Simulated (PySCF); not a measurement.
# C5H9NO2: NMR shifts at several levels of theory

Aim: compute the NMR shifts of C5H9NO2 (`O=[N+]([O-])C1CCCC1`) at several levels, and see how far they spread and what each costs.

Programs: PySCF 2.14.0, with density-fitted response routines of our own. Each step states its level of theory. These are calculated values for one molecule in the gas phase, unless marked as measured. Atoms count from 0, in the outputs and in this text.

**What was measured.**

From Pretsch, Buehlmann, Badertscher, Structure Determination of Organic Compounds, 4th ed. (2009), for a solution: 13C shift of C3 against TMS 87 ppm; 13C shift of C4, C7 against TMS 32.6 ppm; 13C shift of C5, C6 against TMS 24.8 ppm.

The results are compared with them further down.

### Step 1. The starting structure

17 atoms, charge 0, multiplicity 1; geometry from: GFN2-xTB. The atoms were then displaced at random by about 0.01 Å, so the start is not that level's minimum.

Bonds of the start (Å): O0–N1 1.18, N1–O2 1.19, N1–C3 1.45, C3–C4 1.57, C4–C5 1.53, C5–C6 1.52, C6–C7 1.54, C7–C3 1.55, C3–H8 1.09, C4–H9 1.10, C4–H10 1.07, C5–H11 1.08, C5–H12 1.10, C6–H13 1.11, C6–H14 1.10, C7–H15 1.10, C7–H16 1.09.

### Step 2. Relaxing the molecule at PBE0-D3(BJ)/def2-SVP

The job: settings as JSON, then the geometry in Å.

```
{"job": {"xc": "PBE0", "basis": "def2-SVP", "d3": "d3bj", "grid": 1, "shake": 0.01, "kind": "geom"}, "charge": 0, "multiplicity": 1}
O      1.565420     1.131940    -1.409060
N      1.896210     0.513600    -0.456960
O      3.014890     0.152540    -0.252260
C      0.913820     0.086410     0.524710
C      0.257120    -1.225760    -0.022670
C     -1.009540    -0.748240    -0.726630
C     -1.526270     0.322100     0.216750
C     -0.258260     1.092920     0.629300
H      1.418740    -0.074860     1.481740
H     -0.000450    -1.867220     0.837950
H      0.936730    -1.766180    -0.652400
H     -0.745140    -0.310310    -1.681420
H     -1.741640    -1.553420    -0.895050
H     -2.283920     0.976670    -0.251490
H     -2.006420    -0.151640     1.086720
H     -0.355160     1.514480     1.645610
H     -0.092630     1.918810    -0.064660
```

Run with:

```
$ OMP_NUM_THREADS=1 python probes_run.py task.json out
```

One launch serves the whole session: the jobs run in the order shown.

Standard output:

```text
step   0  E = -400.33035973  max force = 0.041891
step   1  E = -400.33587319  max force = 0.008100
step   2  E = -400.33595387  max force = 0.007179
step   3  E = -400.33616975  max force = 0.004682
step   4  E = -400.33619288  max force = 0.004484
step   5  E = -400.33625574  max force = 0.000812
step   6  E = -400.33626203  max force = 0.000301
optimisation converged
```

It took 81 s on 1 thread of Arm Neoverse V1, shared host; peak memory 0.72 GiB.

Along the way:

| step | energy from step 0 (eV) | largest force component (eV/Å) |
| --- | --- | --- |
| 0 | 0.0000 | 2.1541 |
| 1 | -0.1500 | 0.4165 |
| 2 | -0.1522 | 0.3692 |
| 3 | -0.1581 | 0.2408 |
| 4 | -0.1587 | 0.2306 |
| 5 | -0.1604 | 0.0418 |
| 6 | -0.1606 | 0.0155 |

Close pairs (by a distance rule), those that changed most:

| bond | before (Å) | after (Å) | change (Å) |
| --- | --- | --- | --- |
| N1–C3 | 1.453 | 1.507 | +0.054 |
| C3–C4 | 1.566 | 1.537 | -0.029 |
| O0–N1 | 1.182 | 1.211 | +0.028 |
| C4–H10 | 1.073 | 1.100 | +0.027 |
| C5–H11 | 1.083 | 1.101 | +0.018 |
| N1–O2 | 1.193 | 1.208 | +0.015 |
| C3–C7 | 1.548 | 1.538 | -0.011 |
| C5–C6 | 1.517 | 1.527 | +0.009 |

The next job starts from the end point, and lists it.

| at the end point | value |
| --- | --- |
| point group (found at 0.08 Å tolerance) | C1 |
| rotational constants (GHz, main isotopes) | 4.057, 1.553, 1.501 |
| dipole moment (D) | 3.71 |

### Step 3. NMR shieldings: BP86/pcSseg-1

The job: settings as JSON, then the geometry in Å.

```
{"job": {"kind": "nmr", "xc": "BP86", "basis": "pcSseg-1", "pop": false}, "charge": 0, "multiplicity": 1}
O      1.679022     0.979383    -1.359591
N      1.988532     0.312548    -0.397394
O      3.106401    -0.066278    -0.139927
C      0.889372    -0.133007     0.531978
C      0.080135    -1.234439    -0.171436
C     -1.082558    -0.494285    -0.823803
C     -1.454557     0.541977     0.233672
C     -0.106565     1.004741     0.810911
H      1.429510    -0.496315     1.412788
H     -0.294877    -1.918312     0.607322
H      0.694290    -1.834435    -0.859016
H     -0.736009     0.005786    -1.741137
H     -1.914276    -1.161753    -1.093796
H     -2.046953     1.377095    -0.167155
H     -2.060637     0.066137     1.022491
H     -0.158707     1.223437     1.886746
H      0.240532     1.916465     0.305589
```

With the program's defaults for keys left out, this is: GIAO BP86/pcSseg-1 NMR shielding, non-relativistic, gas phase.

Standard output:

```text
coarse grid: 14248 points
cycle   1  E = -400.6481661353  dE =  1.249e+00  |g| = 1.260e+00  |ddm| = 3.773e+00
cycle   2  E = -399.6027351642  dE =  1.045e+00  |g| = 2.782e+00  |ddm| = 2.570e+00
cycle   3  E = -400.9293370943  dE = -1.327e+00  |g| = 2.463e-01  |ddm| = 1.863e+00
cycle   4  E = -400.9219048238  dE =  7.432e-03  |g| = 3.275e-01  |ddm| = 3.970e-01
cycle   5  E = -400.9384319433  dE = -1.653e-02  |g| = 1.621e-01  |ddm| = 2.905e-01
cycle   6  E = -400.9436701132  dE = -5.238e-03  |g| = 2.323e-02  |ddm| = 1.245e-01
cycle   7  E = -400.9437800467  dE = -1.099e-04  |g| = 5.181e-03  |ddm| = 2.492e-02
cycle   8  E = -400.9437861153  dE = -6.069e-06  |g| = 9.182e-04  |ddm| = 6.461e-03
final grid: 137800 points
cycle   9  E = -401.0401638508  dE = -5.600e-05  |g| = 1.086e-02  |ddm| = 3.435e-02
cycle  10  E = -401.0400771614  dE =  8.669e-05  |g| = 2.419e-02  |ddm| = 2.345e-02
cycle  11  E = -401.0401836217  dE = -1.065e-04  |g| = 2.490e-03  |ddm| = 1.673e-02
cycle  12  E = -401.0401847879  dE = -1.166e-06  |g| = 9.502e-04  |ddm| = 2.045e-03
cycle  13  E = -401.0401848660  dE = -7.810e-08  |g| = 7.396e-04  |ddm| = 1.066e-03
cycle  14  E = -401.0401849757  dE = -1.097e-07  |g| = 8.879e-05  |ddm| = 5.582e-04
cycle  15  E = -401.0401849773  dE = -1.691e-09  |g| = 2.022e-05  |ddm| = 9.703e-05
cycle  16  E = -401.0401849774  dE = -9.004e-11  |g| = 6.264e-06  |ddm| = 2.293e-05
converged SCF energy = -401.0401849774

GIAO shielding tensors (ppm)
atom      isotropic    diamagn.    paramagn.     s11        s22        s33       span
  0 O     -283.218     399.421    -682.640   -637.044   -389.346    176.734    813.778
  1 N     -146.441     313.234    -459.675   -240.327   -235.884     36.890    277.217
  2 O     -336.133     397.216    -733.348   -724.152   -396.710    112.464    836.616
  3 C       89.886     251.434    -161.549     62.654     72.490    134.514     71.860
  4 C      137.859     246.649    -108.790    112.294    146.004    155.278     42.985
  5 C      150.360     247.334     -96.974    126.550    160.602    163.928     37.379
  6 C      149.235     247.847     -98.612    121.987    158.049    167.669     45.682
  7 C      145.040     247.294    -102.254    120.141    147.785    167.194     47.053
  8 H       26.675      32.002      -5.327     23.820     25.558     30.646      6.826
  9 H       29.496      30.320      -0.825     24.768     27.881     35.838     11.070
 10 H       29.089      29.671      -0.582     25.180     27.263     34.825      9.645
 11 H       29.171      29.920      -0.750     25.844     26.454     35.214      9.371
 12 H       29.648      28.874       0.774     25.316     26.925     36.702     11.386
 13 H       29.251      28.759       0.492     25.078     26.752     35.922     10.844
 14 H       29.856      29.820       0.036     25.183     27.881     36.503     11.321
 15 H       29.189      29.419      -0.229     24.391     27.587     35.590     11.199
 16 H       28.961      29.796      -0.835     25.708     26.729     34.446      8.738
```

It took 37 s on 1 thread of Arm Neoverse V1, shared host; peak memory 1 GiB.

The references, computed at this level on geometries of the same kind, shield at (ppm): 1H TMS 31.27, 13C TMS 179.7, 15N NH3 263.1, 17O H2O 332.6. Their shielding less the atom's gives the shift. The references are single molecules in the gas phase, so shifts against H2O, NH3, PH3, H3PO4 or CFCl3 are not on the usual liquid scales and can be off by tens of ppm. Atoms listed in one row are averaged.

| atoms | environment | σ (ppm) | δ (ppm) | measured |
| --- | --- | --- | --- | --- |
| C3 | sp3 CH bonded to N | 89.9 | 89.9 | 87.0 |
| C4, C7 | sp3 CH2 in a ring | 141.4 | 38.3 | 32.6 |
| C5, C6 | sp3 CH2 in a ring | 149.8 | 29.9 | 24.8 |
| H8 | hydrogen on an sp3 CH bonded to N | 26.67 | 4.59 | – |
| H10, H16 | hydrogen on an sp3 CH2 in a ring | 29.03 | 2.24 | – |
| H11, H13 | hydrogen on an sp3 CH2 in a ring | 29.21 | 2.06 | – |
| H9, H15 | hydrogen on an sp3 CH2 in a ring | 29.34 | 1.92 | – |
| H12, H14 | hydrogen on an sp3 CH2 in a ring | 29.75 | 1.51 | – |
| O2 | oxygen bonded to N | -336.1 | 668.7 | – |
| O0 | oxygen bonded to N | -283.2 | 615.8 | – |
| N1 | nitro nitrogen | -146.4 | 409.5 | – |

Sources of the measured values: solution, not stated per compound (mostly CDCl3 or CCl4); Pretsch, Buehlmann, Badertscher, Structure Determination of Organic Compounds, 4th ed. (2009), against TMS.

Ring of atoms C3, C4, C5, C6, C7: NICS(0) -4.9, NICS(1) -3.8, NICS(1)zz -5.5 ppm (means of both faces).

### Step 4. NMR shieldings: BLYP/pcSseg-1

The job, as its differences from that of step 3:

```diff
@@ -1,2 +1,2 @@
-{"job": {"kind": "nmr", "xc": "BP86", "basis": "pcSseg-1", "pop": false}, "charge": 0, "multiplicity": 1}
+{"job": {"kind": "nmr", "xc": "BLYP", "basis": "pcSseg-1", "pop": false}, "charge": 0, "multiplicity": 1}
 O      1.679022     0.979383    -1.359591
```

Level: GIAO BLYP/pcSseg-1 NMR shielding, non-relativistic, gas phase.

Standard output:

```text
coarse grid: 14248 points
cycle   1  E = -400.4650583675  dE =  1.253e+00  |g| = 1.321e+00  |ddm| = 3.795e+00
cycle   2  E = -399.3134546115  dE =  1.152e+00  |g| = 2.916e+00  |ddm| = 2.763e+00
cycle   3  E = -400.7705358647  dE = -1.457e+00  |g| = 2.658e-01  |ddm| = 2.010e+00
cycle   4  E = -400.7601913976  dE =  1.034e-02  |g| = 3.665e-01  |ddm| = 4.424e-01
cycle   5  E = -400.7809585571  dE = -2.077e-02  |g| = 1.777e-01  |ddm| = 3.191e-01
cycle   6  E = -400.7872102389  dE = -6.252e-03  |g| = 2.573e-02  |ddm| = 1.364e-01
cycle   7  E = -400.7873463371  dE = -1.361e-04  |g| = 5.993e-03  |ddm| = 2.760e-02
cycle   8  E = -400.7873539753  dE = -7.638e-06  |g| = 1.083e-03  |ddm| = 7.431e-03
final grid: 137800 points
cycle   9  E = -400.8918617820  dE = -3.966e-05  |g| = 1.218e-02  |ddm| = 3.110e-02
cycle  10  E = -400.8917476817  dE =  1.141e-04  |g| = 2.667e-02  |ddm| = 2.782e-02
cycle  11  E = -400.8918915959  dE = -1.439e-04  |g| = 3.304e-03  |ddm| = 1.973e-02
cycle  12  E = -400.8918935595  dE = -1.964e-06  |g| = 9.113e-04  |ddm| = 2.376e-03
cycle  13  E = -400.8918935622  dE = -2.694e-09  |g| = 9.162e-04  |ddm| = 1.175e-03
cycle  14  E = -400.8918937272  dE = -1.650e-07  |g| = 1.001e-04  |ddm| = 6.729e-04
cycle  15  E = -400.8918937291  dE = -1.877e-09  |g| = 3.130e-05  |ddm| = 1.024e-04
cycle  16  E = -400.8918937293  dE = -2.012e-10  |g| = 7.327e-06  |ddm| = 3.248e-05
converged SCF energy = -400.8918937293

GIAO shielding tensors (ppm)
atom      isotropic    diamagn.    paramagn.     s11        s22        s33       span
  0 O     -292.438     400.880    -693.318   -651.939   -400.599    175.224    827.163
  1 N     -156.616     313.003    -469.619   -253.451   -248.179     31.783    285.233
  2 O     -347.791     398.178    -745.969   -742.212   -410.077    108.916    851.127
  3 C       83.972     250.791    -166.820     56.298     66.374    129.243     72.945
  4 C      132.523     246.025    -113.501    107.101    140.357    150.112     43.011
  5 C      145.152     246.555    -101.403    121.803    155.163    158.490     36.688
  6 C      143.894     247.029    -103.135    117.025    152.324    162.334     45.309
  7 C      140.031     246.972    -106.941    115.499    142.427    162.167     46.668
  8 H       26.782      32.101      -5.319     24.016     25.739     30.590      6.574
  9 H       29.600      30.473      -0.873     25.019     28.105     35.676     10.657
 10 H       29.212      29.832      -0.620     25.485     27.491     34.661      9.177
 11 H       29.273      30.286      -1.013     26.076     26.651     35.093      9.017
 12 H       29.754      28.872       0.882     25.637     27.159     36.465     10.828
 13 H       29.345      28.848       0.496     25.385     26.980     35.670     10.285
 14 H       29.960      29.954       0.006     25.426     28.121     36.333     10.907
 15 H       29.303      29.552      -0.249     24.692     27.819     35.399     10.707
 16 H       29.062      30.115      -1.053     25.957     26.932     34.296      8.340
```

Run time: 37 s. Hardware: 1 thread of Arm Neoverse V1, shared host; peak memory 0.97 GiB.

In short: δ C3 91.3, C4 39.0, C5 30.8, O2 681.5, H8 4.58, H10 2.22 ppm (means over like atoms).

### Step 5. Nuclear shieldings: wB97X-D/pcSseg-1

The job, as its differences from that of step 4:

```diff
@@ -1,2 +1,2 @@
-{"job": {"kind": "nmr", "xc": "BLYP", "basis": "pcSseg-1", "pop": false}, "charge": 0, "multiplicity": 1}
+{"job": {"kind": "nmr", "xc": "wB97X-D", "basis": "pcSseg-1", "pop": false}, "charge": 0, "multiplicity": 1}
 O      1.679022     0.979383    -1.359591
```

Level: GIAO wB97X-D/pcSseg-1 NMR shielding, non-relativistic, gas phase.

Standard output:

```text
coarse grid: 14248 points
cycle   1  E = -400.5494894568  dE =  1.763e+00  |g| = 1.211e+00  |ddm| = 3.679e+00
cycle   2  E = -400.3068342900  dE =  2.427e-01  |g| = 1.802e+00  |ddm| = 1.571e+00
cycle   3  E = -400.8169014609  dE = -5.101e-01  |g| = 6.525e-02  |ddm| = 9.021e-01
cycle   4  E = -400.8176853817  dE = -7.839e-04  |g| = 3.118e-02  |ddm| = 7.660e-02
cycle   5  E = -400.8179002312  dE = -2.148e-04  |g| = 9.003e-03  |ddm| = 3.002e-02
cycle   6  E = -400.8179218150  dE = -2.158e-05  |g| = 3.414e-03  |ddm| = 9.988e-03
cycle   7  E = -400.8179239679  dE = -2.153e-06  |g| = 2.433e-03  |ddm| = 4.416e-03
final grid: 137800 points
cycle   8  E = -400.8877871901  dE = -2.559e-04  |g| = 7.297e-03  |ddm| = 5.044e-02
cycle   9  E = -400.8877806344  dE =  6.556e-06  |g| = 1.037e-02  |ddm| = 1.418e-02
cycle  10  E = -400.8877991126  dE = -1.848e-05  |g| = 1.564e-03  |ddm| = 6.519e-03
cycle  11  E = -400.8877994424  dE = -3.298e-07  |g| = 8.929e-04  |ddm| = 1.537e-03
cycle  12  E = -400.8877995926  dE = -1.502e-07  |g| = 2.762e-04  |ddm| = 7.922e-04
cycle  13  E = -400.8877996061  dE = -1.353e-08  |g| = 4.944e-05  |ddm| = 2.152e-04
cycle  14  E = -400.8877996073  dE = -1.141e-09  |g| = 1.825e-05  |ddm| = 8.859e-05
cycle  15  E = -400.8877996075  dE = -2.452e-10  |g| = 6.967e-06  |ddm| = 3.801e-05
converged SCF energy = -400.8877996075

GIAO shielding tensors (ppm)
atom      isotropic    diamagn.    paramagn.     s11        s22        s33       span
  0 O     -303.967     399.240    -703.207   -671.278   -429.327    188.704    859.982
  1 N     -174.624     313.592    -488.216   -289.555   -287.040     52.724    342.279
  2 O     -355.226     397.293    -752.520   -758.004   -439.037    131.362    889.365
  3 C       95.929     251.071    -155.142     68.348     77.659    141.780     73.432
  4 C      145.739     246.136    -100.396    121.587    153.995    161.636     40.049
  5 C      157.252     246.847     -89.595    134.167    167.169    170.420     36.253
  6 C      156.027     247.236     -91.209    129.872    164.477    173.733     43.861
  7 C      152.280     246.647     -94.368    128.064    155.476    173.300     45.236
  8 H       26.900      31.848      -4.948     23.987     25.640     31.073      7.086
  9 H       29.763      30.394      -0.631     24.917     27.927     36.445     11.527
 10 H       29.395      29.674      -0.279     25.242     27.350     35.593     10.352
 11 H       29.344      29.847      -0.503     25.865     26.425     35.742      9.877
 12 H       29.829      28.999       0.831     25.273     26.884     37.331     12.058
 13 H       29.425      28.791       0.634     25.050     26.695     36.530     11.479
 14 H       30.044      29.849       0.195     25.284     27.822     37.025     11.741
 15 H       29.422      29.441      -0.019     24.366     27.619     36.281     11.915
 16 H       29.144      29.706      -0.562     25.721     26.743     34.968      9.247
```

Wall time 29 s (1 thread of Arm Neoverse V1, shared host); peak memory 1.1 GiB.

In short: δ C3 88.6, C4 35.5, C5 27.9, O2 688.4, H8 4.48, H10 2.11 ppm (means over like atoms).

### Step 6. Nuclear shieldings: KT3/pcSseg-1

The job, as its differences from that of step 5:

```diff
@@ -1,2 +1,2 @@
-{"job": {"kind": "nmr", "xc": "wB97X-D", "basis": "pcSseg-1", "pop": false}, "charge": 0, "multiplicity": 1}
+{"job": {"kind": "nmr", "xc": "KT3", "basis": "pcSseg-1", "pop": false}, "charge": 0, "multiplicity": 1}
 O      1.679022     0.979383    -1.359591
```

With the program's defaults for keys left out, this is: GIAO KT3/pcSseg-1 NMR shielding, non-relativistic, gas phase.

Standard output:

```text
coarse grid: 14248 points
cycle   1  E = -406.6333392441  dE =  1.266e+00  |g| = 1.253e+00  |ddm| = 3.757e+00
cycle   2  E = -405.6723390996  dE =  9.610e-01  |g| = 2.645e+00  |ddm| = 2.654e+00
cycle   3  E = -406.9156621465  dE = -1.243e+00  |g| = 2.368e-01  |ddm| = 1.952e+00
cycle   4  E = -406.9119726091  dE =  3.690e-03  |g| = 2.873e-01  |ddm| = 4.005e-01
cycle   5  E = -406.9244433037  dE = -1.247e-02  |g| = 1.563e-01  |ddm| = 2.733e-01
cycle   6  E = -406.9294533234  dE = -5.010e-03  |g| = 2.320e-02  |ddm| = 1.247e-01
cycle   7  E = -406.9295679515  dE = -1.146e-04  |g| = 4.867e-03  |ddm| = 2.504e-02
cycle   8  E = -406.9295734277  dE = -5.476e-06  |g| = 8.347e-04  |ddm| = 6.523e-03
final grid: 137800 points
cycle   9  E = -406.9917996890  dE = -3.014e-04  |g| = 1.756e-02  |ddm| = 6.892e-02
cycle  10  E = -406.9916941052  dE =  1.056e-04  |g| = 3.000e-02  |ddm| = 3.602e-02
cycle  11  E = -406.9918436952  dE = -1.496e-04  |g| = 6.486e-03  |ddm| = 2.366e-02
cycle  12  E = -406.9918520010  dE = -8.306e-06  |g| = 5.911e-04  |ddm| = 4.774e-03
cycle  13  E = -406.9918520812  dE = -8.028e-08  |g| = 1.869e-04  |ddm| = 9.507e-04
cycle  14  E = -406.9918520894  dE = -8.197e-09  |g| = 6.721e-05  |ddm| = 2.659e-04
cycle  15  E = -406.9918520902  dE = -7.967e-10  |g| = 3.629e-05  |ddm| = 7.543e-05
cycle  16  E = -406.9918520904  dE = -1.749e-10  |g| = 2.093e-05  |ddm| = 3.659e-05
converged SCF energy = -406.9918520904

GIAO shielding tensors (ppm)
atom      isotropic    diamagn.    paramagn.     s11        s22        s33       span
  0 O     -257.003     399.863    -656.866   -584.866   -361.884    175.740    760.606
  1 N     -128.842     313.772    -442.614   -223.601   -208.305     45.380    268.981
  2 O     -306.110     397.436    -703.546   -660.972   -370.324    112.967    773.939
  3 C       97.248     251.367    -154.119     72.028     81.156    138.560     66.532
  4 C      142.163     246.611    -104.448    118.529    149.337    158.623     40.094
  5 C      153.289     247.303     -94.014    131.338    162.696    165.833     34.496
  6 C      152.168     247.883     -95.716    127.016    160.308    169.179     42.163
  7 C      148.830     247.323     -98.494    125.652    151.901    168.937     43.286
  8 H       26.819      32.348      -5.528     24.003     25.694     30.762      6.759
  9 H       29.611      30.461      -0.850     24.905     27.907     36.020     11.114
 10 H       29.143      29.816      -0.672     25.271     27.320     34.839      9.569
 11 H       29.302      30.127      -0.825     25.942     26.565     35.399      9.457
 12 H       29.680      28.971       0.710     25.393     26.983     36.665     11.273
 13 H       29.289      28.894       0.396     25.159     26.820     35.889     10.730
 14 H       29.962      29.946       0.016     25.315     27.923     36.648     11.332
 15 H       29.256      29.557      -0.301     24.469     27.625     35.673     11.204
 16 H       29.049      29.906      -0.856     25.723     26.850     34.575      8.852
```

Run time: 37 s. Hardware: 1 thread of Arm Neoverse V1, shared host; peak memory 0.97 GiB.

Key values: δ C3 85.1, C4 36.8, C5 29.6, O2 635.1, H8 4.50, H10 2.22 ppm (means over like atoms).

(Continued in part 2 of 2.)
